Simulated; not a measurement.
# C5H12O2: single points with varied inputs

How do the results and run time of C5H12O2 respond when the settings are drawn wide?

Program: an electronic-structure code, Gaussian basis. Level of theory: the settings change from run to run. These are calculated values, not measurements.

### Step 1. The molecule

An earlier PBE0-D4 in a triple-zeta def2 set relaxation fixed the geometry.

SMILES `CCCC(O)CO`, 19 atoms, charge 0, spin multiplicity 1.

Atoms are counted from 1 here; the program's logs count them from 0.

Bond lengths: C1–C2 1.519 Å, C1–H8 1.093 Å, C1–H9 1.093 Å, C1–H10 1.092 Å, C2–C3 1.519 Å, C2–H11 1.097 Å, C2–H12 1.094 Å, C3–C4 1.515 Å, C3–H13 1.094 Å, C3–H14 1.095 Å, C4–O5 1.426 Å, C4–C6 1.520 Å, C4–H15 1.101 Å, O5–H16 0.961 Å, C6–O7 1.405 Å, C6–H17 1.103 Å, C6–H18 1.093 Å, O7–H19 0.964 Å. Angles: C2–C1–H8 111.0°, C2–C1–H9 111.1°, C2–C1–H10 111.5°, H8–C1–H9 107.5°, H8–C1–H10 107.7°, H9–C1–H10 107.8°, C1–C2–C3 112.2°, C1–C2–H11 109.5°, C1–C2–H12 109.2°, C3–C2–H11 109.6°, C3–C2–H12 109.8°, H11–C2–H12 106.3°, C2–C3–C4 114.2°, C2–C3–H13 109.8°, C2–C3–H14 109.8°, C4–C3–H13 108.6°, C4–C3–H14 107.5°, H13–C3–H14 106.7° and more.

### Step 2. B97/def2-TZVPP

This run has high accuracy.

in.yaml

```yaml
crystal:
  periodic: [false, false, false]
  atoms:
    - {symbol: C, position_ang: [2.377186, -1.052892, -0.749833]}
    - {symbol: C, position_ang: [1.221710, -0.663499, 0.156082]}
    - {symbol: C, position_ang: [0.342934, 0.410403, -0.462743]}
    - {symbol: C, position_ang: [-0.745841, 0.926567, 0.456217]}
    - {symbol: O, position_ang: [-1.415114, 1.966830, -0.253784]}
    - {symbol: C, position_ang: [-1.766460, -0.124908, 0.859768]}
    - {symbol: O, position_ang: [-2.429361, -0.666198, -0.254440]}
    - {symbol: H, position_ang: [2.012117, -1.432201, -1.708100]}
    - {symbol: H, position_ang: [3.020819, -0.194087, -0.959345]}
    - {symbol: H, position_ang: [2.995951, -1.831319, -0.297990]}
    - {symbol: H, position_ang: [1.612882, -0.310433, 1.118012]}
    - {symbol: H, position_ang: [0.621471, -1.552049, 0.375334]}
    - {symbol: H, position_ang: [-0.123148, 0.026984, -1.375667]}
    - {symbol: H, position_ang: [0.956314, 1.267241, -0.759186]}
    - {symbol: H, position_ang: [-0.283717, 1.328700, 1.370455]}
    - {symbol: H, position_ang: [-1.980579, 2.440557, 0.362515]}
    - {symbol: H, position_ang: [-2.484036, 0.332358, 1.560967]}
    - {symbol: H, position_ang: [-1.283518, -0.950721, 1.387440]}
    - {symbol: H, position_ang: [-2.649615, 0.078677, -0.825710]}
basis:
  gaussian: {orbitals: def2-TZVPP}
hamiltonian: {xc: {name: B97}}
accuracy: high
```

The run is started by

```
dft run in.yaml --threads 2 --pin off --events-out ev --progress --plain --max-ram 32768MiB --backend cuda --devices 0, --max-vram 18GiB
```

The program printed:

```text
Functional definition: B97
  name "B97"
  cite "Becke, J. Chem. Phys. 107, 8554 (1997) doi:10.1063/1.475007"
  parameter cx = 0.1943
  parameter cx0 = 0.8094
  parameter cx1 = 0.5073
  parameter cx2 = 0.7481
  parameter css0 = 0.1737
  parameter css1 = 2.3487
  parameter css2 = -2.4868
  parameter cos0 = 0.9454
  parameter cos1 = 0.7471
  parameter cos2 = -4.5961
  exchange = spin_sum(e_x_unif_s*poly(b97_u_x, cx0, cx1, cx2)) + cx*exact_x
  correlation = spin_sum(e_c_pw_same_spin*poly(b97_u_same, css0, css1, css2))
      + integral(e_c_pw_opposite_spin*poly(b97_u_opposite, cos0, cos1, cos2))
7077 factors; integrals over basis functions are off by at most 5.3e-8 eV
mean field evaluation 1: about -9459.8765 eV, gradient 8.6e1 eV
mean field evaluation 2: about -9446.6816 eV, gradient 1.2e2 eV
mean field evaluation 4: about -9475.3093 eV, gradient 6.3e0 eV
mean field evaluation 8: about -9475.5639 eV, gradient 3.9e-1 eV
mean field evaluation 16: about -9475.5643 eV, gradient 2.8e-4 eV
mean field -9475.56425754 eV, -348.2205636965 hartree, gradient 5.8e-8 eV, S^2 0.000000; 0 other end points of the search recorded, 0 dependent functions left out
reference -9475.56426050 eV, -348.2205638051 hartree; 29, 29 occupied and 356, 356 virtual orbitals, 7077 factors
Total energy: -9475.56426050 eV, -348.2205638051 hartree
```

Wall time 16 s (1 × H100 (card shared with other runs) with 2 threads of AMD EPYC 7R13, shared host); peak host memory 1.9 GiB.

### Step 3. B2PLYP/def2-TZVPD

This run has relativity set to none.

Changes to in.yaml since step 2:

```diff
@@ -23,4 +23,4 @@
 basis:
-  gaussian: {orbitals: def2-TZVPP}
-hamiltonian: {xc: {name: B97}}
-accuracy: high
+  gaussian: {orbitals: def2-TZVPD}
+hamiltonian: {xc: {name: B2PLYP}, pseudopotentials: {relativity: none}}
+output: {forces: true}
```

The command is unchanged.

The program printed:

```text
Functional definition: B2PLYP
  name "B2PLYP"
  cite "Grimme, J. Chem. Phys. 124, 034108 (2006) doi:10.1063/1.2148954"
  cite "Becke, Phys. Rev. A 38, 3098 (1988) doi:10.1103/PhysRevA.38.3098"
  cite "Lee, Yang & Parr, Phys. Rev. B 37, 785 (1988) doi:10.1103/PhysRevB.37.785"
  parameter a = 0.53
  parameter c = 0.27
  exchange = (1 - a)*b88_x + a*exact_x
  correlation = (1 - c)*lyp_c + c*(mp2_os + mp2_ss)
2598 factors; integrals over basis functions are off by at most 7.0e-4 eV
mean field evaluation 1: about -9448.9189 eV, gradient 6.8e1 eV
mean field evaluation 2: about -9449.2982 eV, gradient 6.8e1 eV
mean field evaluation 4: about -9458.8053 eV, gradient 6.8e0 eV
mean field evaluation 8: about -9458.8886 eV, gradient 5.6e-1 eV
mean field evaluation 16: about -9458.8891 eV, gradient 1.8e-4 eV
mean field -9458.88914537 eV, -347.6077646270 hartree, gradient 4.6e-6 eV, S^2 0.000000; 0 other end points of the search recorded, 0 dependent functions left out
7 core orbitals not correlated: weight in the atoms' cores, before any rotation towards them, 1.000 or more for the frozen orbitals, at most 0.000 for the correlated occupied ones
reference -9458.88937406 eV, -347.6077730313 hartree; 22, 22 occupied and 344, 344 virtual orbitals, 2598 factors
second order -43.72485281 eV of doubles, -0.00000000 eV of singles
the calculation of the forces begins
Total energy: -9470.69508432 eV, -348.0416248811 hartree
Atom 0 at     2.377186    -1.052892    -0.749833 Å, force     0.178861    -0.059580    -0.139966 eV/Å
Atom 1 at     1.221710    -0.663499     0.156082 Å, force    -0.032720    -0.108623     0.219596 eV/Å
Atom 2 at     0.342934     0.410403    -0.462743 Å, force     0.013393     0.090084    -0.222565 eV/Å
Atom 3 at    -0.745841     0.926567     0.456217 Å, force     0.219950    -0.127227     0.269411 eV/Å
Atom 4 at    -1.415114     1.966830    -0.253784 Å, force    -0.071354     0.200529    -0.213175 eV/Å
Atom 5 at    -1.766460    -0.124908     0.859768 Å, force     0.080604     0.014088     0.456094 eV/Å
Atom 6 at    -2.429361    -0.666198    -0.254440 Å, force    -0.154662    -0.205045    -0.199600 eV/Å
Atom 7 at     2.012117    -1.432201    -1.708100 Å, force     0.020088     0.015949     0.048239 eV/Å
Atom 8 at     3.020819    -0.194087    -0.959345 Å, force    -0.029573    -0.045111     0.012497 eV/Å
Atom 9 at     2.995951    -1.831319    -0.297990 Å, force    -0.026445     0.036680    -0.023898 eV/Å
Atom 10 at     1.612882    -0.310433     1.118012 Å, force    -0.011466    -0.016539    -0.046028 eV/Å
Atom 11 at     0.621471    -1.552049     0.375334 Å, force     0.040398     0.043167    -0.013853 eV/Å
Atom 12 at    -0.123148     0.026984    -1.375667 Å, force     0.034344     0.021515     0.038978 eV/Å
Atom 13 at     0.956314     1.267241    -0.759186 Å, force    -0.019642    -0.039811     0.017136 eV/Å
Atom 14 at    -0.283717     1.328700     1.370455 Å, force    -0.045286    -0.011357    -0.059367 eV/Å
Atom 15 at    -1.980579     2.440557     0.362515 Å, force    -0.112427     0.121777     0.069485 eV/Å
Atom 16 at    -2.484036     0.332358     1.560967 Å, force     0.037827    -0.037506    -0.058324 eV/Å
Atom 17 at    -1.283518    -0.950721     1.387440 Å, force    -0.043982     0.053870    -0.037976 eV/Å
Atom 18 at    -2.649615     0.078677    -0.825710 Å, force    -0.077908     0.053141    -0.116687 eV/Å
Dipole moment:     0.095983     0.247253     0.343254 e Å
```

Wall time 9 s (1 × H100 (card shared with other runs) with 2 threads of AMD EPYC 7R13, shared host); peak host memory 2.5 GiB.

Largest force 0.463 eV/Å, dipole 2.08 D.

### Step 4. BLYP/STO-3G

Options: unrestricted orbitals, D3(BJ) dispersion.

Changes to in.yaml since step 3:

```diff
@@ -23,4 +23,5 @@
 basis:
-  gaussian: {orbitals: def2-TZVPD}
-hamiltonian: {xc: {name: B2PLYP}, pseudopotentials: {relativity: none}}
+  gaussian: {orbitals: STO-3G}
+magnetization: {spin_polarized: true, initial_magnetization: 0}
+hamiltonian: {xc: {name: BLYP}, dispersion: d3bj}
 output: {forces: true}
```

The run is started by

```
dft run in.yaml --threads 2 --pin off --events-out ev --progress --plain --max-ram 32768MiB --backend cpu
```

The program printed, cut to the lines that bear on the results:

```text
Functional definition: BLYP
  name "BLYP"
  cite "Becke, Phys. Rev. A 38, 3098 (1988) doi:10.1103/PhysRevA.38.3098"
  cite "Lee, Yang & Parr, Phys. Rev. B 37, 785 (1988) doi:10.1103/PhysRevB.37.785"
[...]
682 factors; integrals over basis functions are off by at most 3.8e-5 eV
[...]
mean field -9346.72930094 eV, -343.4859663690 hartree, gradient 5.9e-5 eV, S^2 0.000000; 0 other end points of the search recorded, 0 dependent functions left out
[...]
reference -9346.72961419 eV, -343.4859778806 hartree; 29, 29 occupied and 18, 18 virtual orbitals, 682 factors
Total energy: -9347.56163862 eV, -343.5165542146 hartree
Atom 0 at     2.377186    -1.052892    -0.749833 Å, force     0.747456    -0.220258    -0.642291 eV/Å
Atom 1 at     1.221710    -0.663499     0.156082 Å, force    -0.010363    -0.497611     0.989625 eV/Å
[...]
Atom 9 at     2.995951    -1.831319    -0.297990 Å, force     0.326408    -0.451685     0.311233 eV/Å
Atom 10 at     1.612882    -0.310433     1.118012 Å, force     0.225047     0.233989     0.514568 eV/Å
Atom 11 at     0.621471    -1.552049     0.375334 Å, force    -0.380028    -0.519862     0.099191 eV/Å
Atom 12 at    -0.123148     0.026984    -1.375667 Å, force    -0.294021    -0.282633    -0.555977 eV/Å
Atom 13 at     0.956314     1.267241    -0.759186 Å, force     0.408528     0.486848    -0.197620 eV/Å
Atom 14 at    -0.283717     1.328700     1.370455 Å, force     0.601265     0.182128     0.927591 eV/Å
Atom 15 at    -1.980579     2.440557     0.362515 Å, force    -2.320179     1.642888     3.272184 eV/Å
Atom 16 at    -2.484036     0.332358     1.560967 Å, force    -0.483676     0.559569     0.906074 eV/Å
Atom 17 at    -1.283518    -0.950721     1.387440 Å, force     0.372940    -0.770936     0.500725 eV/Å
Atom 18 at    -2.649615     0.078677    -0.825710 Å, force    -0.631820     3.741275    -2.043752 eV/Å
Dipole moment:     0.024951     0.247688     0.228155 e Å
```

It took 2.4 s on 2 threads of AMD EPYC 7R13, shared host.

Largest force 5.364 eV/Å, dipole 1.62 D, ⟨S²⟩ 0.000.

### Step 5. wB97/pcseg-2

This run has multiplicity 3, a grid of angular degree 11, a point charge of 0.50 e beside it, high accuracy.

Changes to in.yaml since step 4:

```diff
@@ -23,5 +23,5 @@
 basis:
-  gaussian: {orbitals: STO-3G}
-magnetization: {spin_polarized: true, initial_magnetization: 0}
-hamiltonian: {xc: {name: BLYP}, dispersion: d3bj}
-output: {forces: true}
+  gaussian: {orbitals: pcseg-2, final_grid: {core_spheres: 5, valence_spheres: 4, degree: 11}, point_charges: [{charge: 0.50, position_ang: [6.766, -0.935, 0.065]}]}
+magnetization: {spin_polarized: true, initial_magnetization: 2}
+hamiltonian: {xc: {name: wB97}}
+accuracy: high
```

The run is started by

```
dft run in.yaml --threads 2 --pin off --events-out ev --progress --plain --max-ram 32768MiB --backend cuda --devices 0, --max-vram 18GiB
```

The program printed, cut to the lines that bear on the results:

```text
Functional definition: wB97
  name "wB97"
  cite "Chai & Head-Gordon, J. Chem. Phys. 128, 084106 (2008) doi:10.1063/1.2834918"
  cite "Becke, J. Chem. Phys. 107, 8554 (1997) doi:10.1063/1.475007"
[...]
  # The coefficients of nought are those of the uniform gas.
[...]
      + integral(e_c_pw_opposite_spin*poly(b97_u_opposite, 1, cos1, cos2, cos3, cos4))
7179 factors; integrals over basis functions are off by at most 1.0e-7 eV
1033 factors; integrals over basis functions are off by at most 2.2e-9 eV
[...]
mean field -9469.82241033 eV, -348.0095547036 hartree, gradient 5.4e-8 eV, S^2 2.007245; 4 other end points of the search recorded, 0 dependent functions left out
reference -9469.82240738 eV, -348.0095545951 hartree; 30, 28 occupied and 348, 350 virtual orbitals, 7179 factors
Total energy: -9469.82240738 eV, -348.0095545951 hartree
```

Wall time 25 s (1 × H100 (card shared with other runs) with 2 threads of AMD EPYC 7R13, shared host); peak host memory 1.6 GiB.

⟨S²⟩ 2.007.

### Step 6. PBEsol/STO-3G

This run has charge +1, multiplicity 2.

Changes to in.yaml since step 5:

```diff
@@ -23,5 +23,6 @@
 basis:
-  gaussian: {orbitals: pcseg-2, final_grid: {core_spheres: 5, valence_spheres: 4, degree: 11}, point_charges: [{charge: 0.50, position_ang: [6.766, -0.935, 0.065]}]}
-magnetization: {spin_polarized: true, initial_magnetization: 2}
-hamiltonian: {xc: {name: wB97}}
-accuracy: high
+  gaussian: {orbitals: STO-3G}
+total_charge: 1
+magnetization: {spin_polarized: true, initial_magnetization: 1}
+hamiltonian: {xc: {name: PBEsol}}
+output: {forces: true}
```

The run is started by

```
dft run in.yaml --threads 2 --pin off --events-out ev --progress --plain --max-ram 32768MiB --backend cpu
```

The program printed, cut to the lines that bear on the results:

```text
Functional definition: PBEsol
  name "PBEsol"
  cite "Perdew et al., Phys. Rev. Lett. 100, 136406 (2008) doi:10.1103/PhysRevLett.100.136406"
  cite "Perdew, Burke & Ernzerhof, Phys. Rev. Lett. 77, 3865 (1996) doi:10.1103/PhysRevLett.77.3865"
  parent pbesol
[...]
681 factors; integrals over basis functions are off by at most 3.9e-5 eV
[...]
mean field -9297.92493225 eV, -341.6924389001 hartree, gradient 9.6e-6 eV, S^2 0.750840; 6 other end points of the search recorded, 0 dependent functions left out
[...]
reference -9297.92496378 eV, -341.6924400590 hartree; 29, 28 occupied and 18, 19 virtual orbitals, 681 factors
Total energy: -9297.92496378 eV, -341.6924400590 hartree
Atom 0 at     2.377186    -1.052892    -0.749833 Å, force     0.359175     0.043311    -0.420551 eV/Å
Atom 1 at     1.221710    -0.663499     0.156082 Å, force    -0.002628    -0.399333     0.621447 eV/Å
[...]
Atom 9 at     2.995951    -1.831319    -0.297990 Å, force     0.198282    -0.331025     0.343256 eV/Å
Atom 10 at     1.612882    -0.310433     1.118012 Å, force     0.252503     0.238390     0.469491 eV/Å
Atom 11 at     0.621471    -1.552049     0.375334 Å, force    -0.332337    -0.482895     0.105321 eV/Å
Atom 12 at    -0.123148     0.026984    -1.375667 Å, force    -0.233221    -0.228754    -0.537464 eV/Å
Atom 13 at     0.956314     1.267241    -0.759186 Å, force     0.339616     0.489292    -0.089376 eV/Å
Atom 14 at    -0.283717     1.328700     1.370455 Å, force     0.117745     0.171438     1.057969 eV/Å
Atom 15 at    -1.980579     2.440557     0.362515 Å, force    -2.441563     2.357045     3.250888 eV/Å
Atom 16 at    -2.484036     0.332358     1.560967 Å, force    -0.601354     0.464395     0.507137 eV/Å
Atom 17 at    -1.283518    -0.950721     1.387440 Å, force     0.427573    -0.756646     0.439883 eV/Å
Atom 18 at    -2.649615     0.078677    -0.825710 Å, force    -1.299777     3.681780    -2.551325 eV/Å
Dipole moment:    -1.040657     0.644075     0.422407 e Å
```

It took 6 s on 2 threads of AMD EPYC 7R13, shared host.

Largest force 4.815 eV/Å, ⟨S²⟩ 0.751.

### Step 7. HSE06/def2-TZVPP

Options: multiplicity 3.

Changes to in.yaml since step 6:

```diff
@@ -23,6 +23,4 @@
 basis:
-  gaussian: {orbitals: STO-3G}
-total_charge: 1
-magnetization: {spin_polarized: true, initial_magnetization: 1}
-hamiltonian: {xc: {name: PBEsol}}
-output: {forces: true}
+  gaussian: {orbitals: def2-TZVPP}
+magnetization: {spin_polarized: true, initial_magnetization: 2}
+hamiltonian: {xc: {name: HSE06}}
```

The run is started by

```
dft run in.yaml --threads 2 --pin off --events-out ev --progress --plain --max-ram 32768MiB --backend cuda --devices 0, --max-vram 18GiB
```

The program printed, cut to the lines that bear on the results:

```text
Functional definition: HSE06
  name "HSE06"
  cite "Heyd, Scuseria & Ernzerhof, J. Chem. Phys. 118, 8207 (2003) doi:10.1063/1.1564060"
  cite "Krukau, Vydrov, Izmaylov & Scuseria, J. Chem. Phys. 125, 224106 (2006) doi:10.1063/1.2404663"
  cite "Heyd & Scuseria, J. Chem. Phys. 120, 7274 (2004) doi:10.1063/1.1668634"
  cite "Ernzerhof & Perdew, J. Chem. Phys. 109, 3313 (1998) doi:10.1063/1.476928"
  cite "Perdew, Burke & Ernzerhof, Phys. Rev. Lett. 77, 3865 (1996) doi:10.1103/PhysRevLett.77.3865"
  parent pbe
[...]
  # The whole range is PBE's own exchange, as in plane waves. The composition of these papers is wPBEh.
[...]
1910 factors; their error is unknown
138 factors; integrals over basis functions are off by at most 3.4e-7 eV
[...]
mean field -9460.57113977 eV, -347.6695767812 hartree, gradient 1.6e-5 eV, S^2 2.005736; 4 other end points of the search recorded, 0 dependent functions left out
reference -9460.57119331 eV, -347.6695787487 hartree; 30, 28 occupied and 355, 357 virtual orbitals, 1910 factors
Total energy: -9460.57119331 eV, -347.6695787487 hartree
```

Wall time 15 s (1 × H100 (card shared with other runs) with 2 threads of AMD EPYC 7R13, shared host); peak host memory 1.1 GiB.

⟨S²⟩ 2.006.

### Step 8. B3LYP5/6-31G

This run has charge +1, multiplicity 2, coordinates scaled by 0.96, a grid of angular degree 11.

in.yaml

```yaml
crystal:
  periodic: [false, false, false]
  atoms:
    - {symbol: C, position_ang: [2.282099, -1.010776, -0.719840]}
    - {symbol: C, position_ang: [1.172842, -0.636959, 0.149839]}
    - {symbol: C, position_ang: [0.329216, 0.393986, -0.444233]}
    - {symbol: C, position_ang: [-0.716008, 0.889504, 0.437969]}
    - {symbol: O, position_ang: [-1.358510, 1.888157, -0.243632]}
    - {symbol: C, position_ang: [-1.695802, -0.119912, 0.825378]}
    - {symbol: O, position_ang: [-2.332186, -0.639550, -0.244263]}
    - {symbol: H, position_ang: [1.931632, -1.374913, -1.639776]}
    - {symbol: H, position_ang: [2.899986, -0.186324, -0.920971]}
    - {symbol: H, position_ang: [2.876113, -1.758066, -0.286070]}
    - {symbol: H, position_ang: [1.548366, -0.298015, 1.073291]}
    - {symbol: H, position_ang: [0.596612, -1.489967, 0.360321]}
    - {symbol: H, position_ang: [-0.118222, 0.025905, -1.320641]}
    - {symbol: H, position_ang: [0.918061, 1.216551, -0.728819]}
    - {symbol: H, position_ang: [-0.272368, 1.275552, 1.315637]}
    - {symbol: H, position_ang: [-1.901356, 2.342934, 0.348014]}
    - {symbol: H, position_ang: [-2.384674, 0.319064, 1.498528]}
    - {symbol: H, position_ang: [-1.232177, -0.912692, 1.331942]}
    - {symbol: H, position_ang: [-2.543631, 0.075530, -0.792682]}
basis:
  gaussian: {orbitals: 6-31G, final_grid: {core_spheres: 5, valence_spheres: 4, degree: 11}}
total_charge: 1
magnetization: {spin_polarized: true, initial_magnetization: 1}
hamiltonian: {xc: {name: B3LYP5}}
output: {forces: true}
```

The run is started by

```
dft run in.yaml --threads 2 --pin off --events-out ev --progress --plain --max-ram 32768MiB --backend cpu
```

The program printed, cut to the lines that bear on the results:

```text
Functional definition: B3LYP5
  name "B3LYP5"
  cite "Stephens, Devlin, Chabalowski & Frisch, J. Phys. Chem. 98, 11623 (1994) doi:10.1021/j100096a001"
  cite "Becke, Phys. Rev. A 38, 3098 (1988) doi:10.1103/PhysRevA.38.3098"
  cite "Lee, Yang & Parr, Phys. Rev. B 37, 785 (1988) doi:10.1103/PhysRevB.37.785"
  cite "Vosko, Wilk & Nusair, Can. J. Phys. 58, 1200 (1980) doi:10.1139/p80-159"
[...]
1169 factors; integrals over basis functions are off by at most 2.4e-4 eV
[...]
mean field -9455.23855096 eV, -347.4736077568 hartree, gradient 1.0e-5 eV, S^2 0.752763; 6 other end points of the search recorded, 0 dependent functions left out
[...]
reference -9455.23899850 eV, -347.4736242038 hartree; 29, 28 occupied and 58, 59 virtual orbitals, 1169 factors
Total energy: -9455.23899850 eV, -347.4736242038 hartree
[...]
Atom 9 at     2.876113    -1.758066    -0.286070 Å, force     1.056364    -1.243695     0.680580 eV/Å
Atom 10 at     1.548366    -0.298015     1.073291 Å, force     0.736806     0.631748     1.745535 eV/Å
Atom 11 at     0.596612    -1.489967     0.360321 Å, force    -1.039837    -1.496278     0.530701 eV/Å
Atom 12 at    -0.118222     0.025905    -1.320641 Å, force    -0.586748    -0.763285    -1.732105 eV/Å
Atom 13 at     0.918061     1.216551    -0.728819 Å, force     1.101296     1.405623    -0.377415 eV/Å
Atom 14 at    -0.272368     1.275552     1.315637 Å, force     0.169878     0.546531     1.828609 eV/Å
Atom 15 at    -1.901356     2.342934     0.348014 Å, force    -2.056393     2.822069     1.714790 eV/Å
Atom 16 at    -2.384674     0.319064     1.498528 Å, force    -1.191302     0.965590     0.997707 eV/Å
Atom 17 at    -1.232177    -0.912692     1.331942 Å, force     0.606879    -1.129906     0.804996 eV/Å
Atom 18 at    -2.543631     0.075530    -0.792682 Å, force    -1.621428     2.328063    -2.869052 eV/Å
Dipole moment:    -0.727957     0.480917     0.563171 e Å
```

Run time: 6 s. Hardware: 2 threads of AMD EPYC 7R13, shared host.

Largest force 4.035 eV/Å, ⟨S²⟩ 0.753.

(Continued in part 2 of 2.)
